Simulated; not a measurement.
# Ti⁴⁺ in [Ar]: an all-electron calculation

Wanted: eigenvalues, radial structure and energy terms of the titanium ion Ti4+.

The numbers are computed with a radial shooting solver on a logarithmic mesh, Libxc functionals (scalar-relativistic Kohn-Sham, SCAN, spin-polarised, spherical densities, finite nucleus), except any that are marked as measured or tabulated.

## Step 1: The system

| Item | Value |
| --- | --- |
| element | titanium (Z = 22) |
| charge | +4 |
| electrons | 18 |
| configuration | [Ar] |
| nuclear rms radius | 3.5921 fm |

Outer shells as boxes (Hund's rule):

Ti⁴⁺
```
[Ne] core
3s [↑↓]
3p [↑↓][↑↓][↑↓]
```

## Step 2: The calculation

Input:

```text
Z 22
configuration [Ar] 4s0 3d0
relativity scalar-relativistic
functional scan,scan
spin polarised
nucleus finite rms 3.5921 fm
c 137.035999084
```

What does the calculation give?

**Answer**, as computed:

```
                        quantity                   value
                    total energy      -850.55709 hartree
exchange-correlation share of it                  4.80 %
                            −T/E                  1.0086
          highest occupied level          3p, -90.362 eV
    most extended occupied level  3p up, <r> = 1.03 bohr
 radius at density 0.001 e/bohr³               2.51 bohr
    maxima of the radial density                       3
         ionisation energy, NIST         99.30 (exp.) eV
```

3 principal shells are occupied and 3 maxima appear in the radial density. −T/E is 1.009: with relativity the kinetic term as defined here no longer equals −E. The top level binds by 90.362 eV, 91 % of the NIST ionisation energy of 99.30 eV. 

**Sources of the measured values.**

NIST reports: ionisation energy of Ti⁴⁺ 99.299 ± 0.012 eV.

Time and hardware: the run behind this took 0.21 s (wall time) on one thread (processor not recorded).
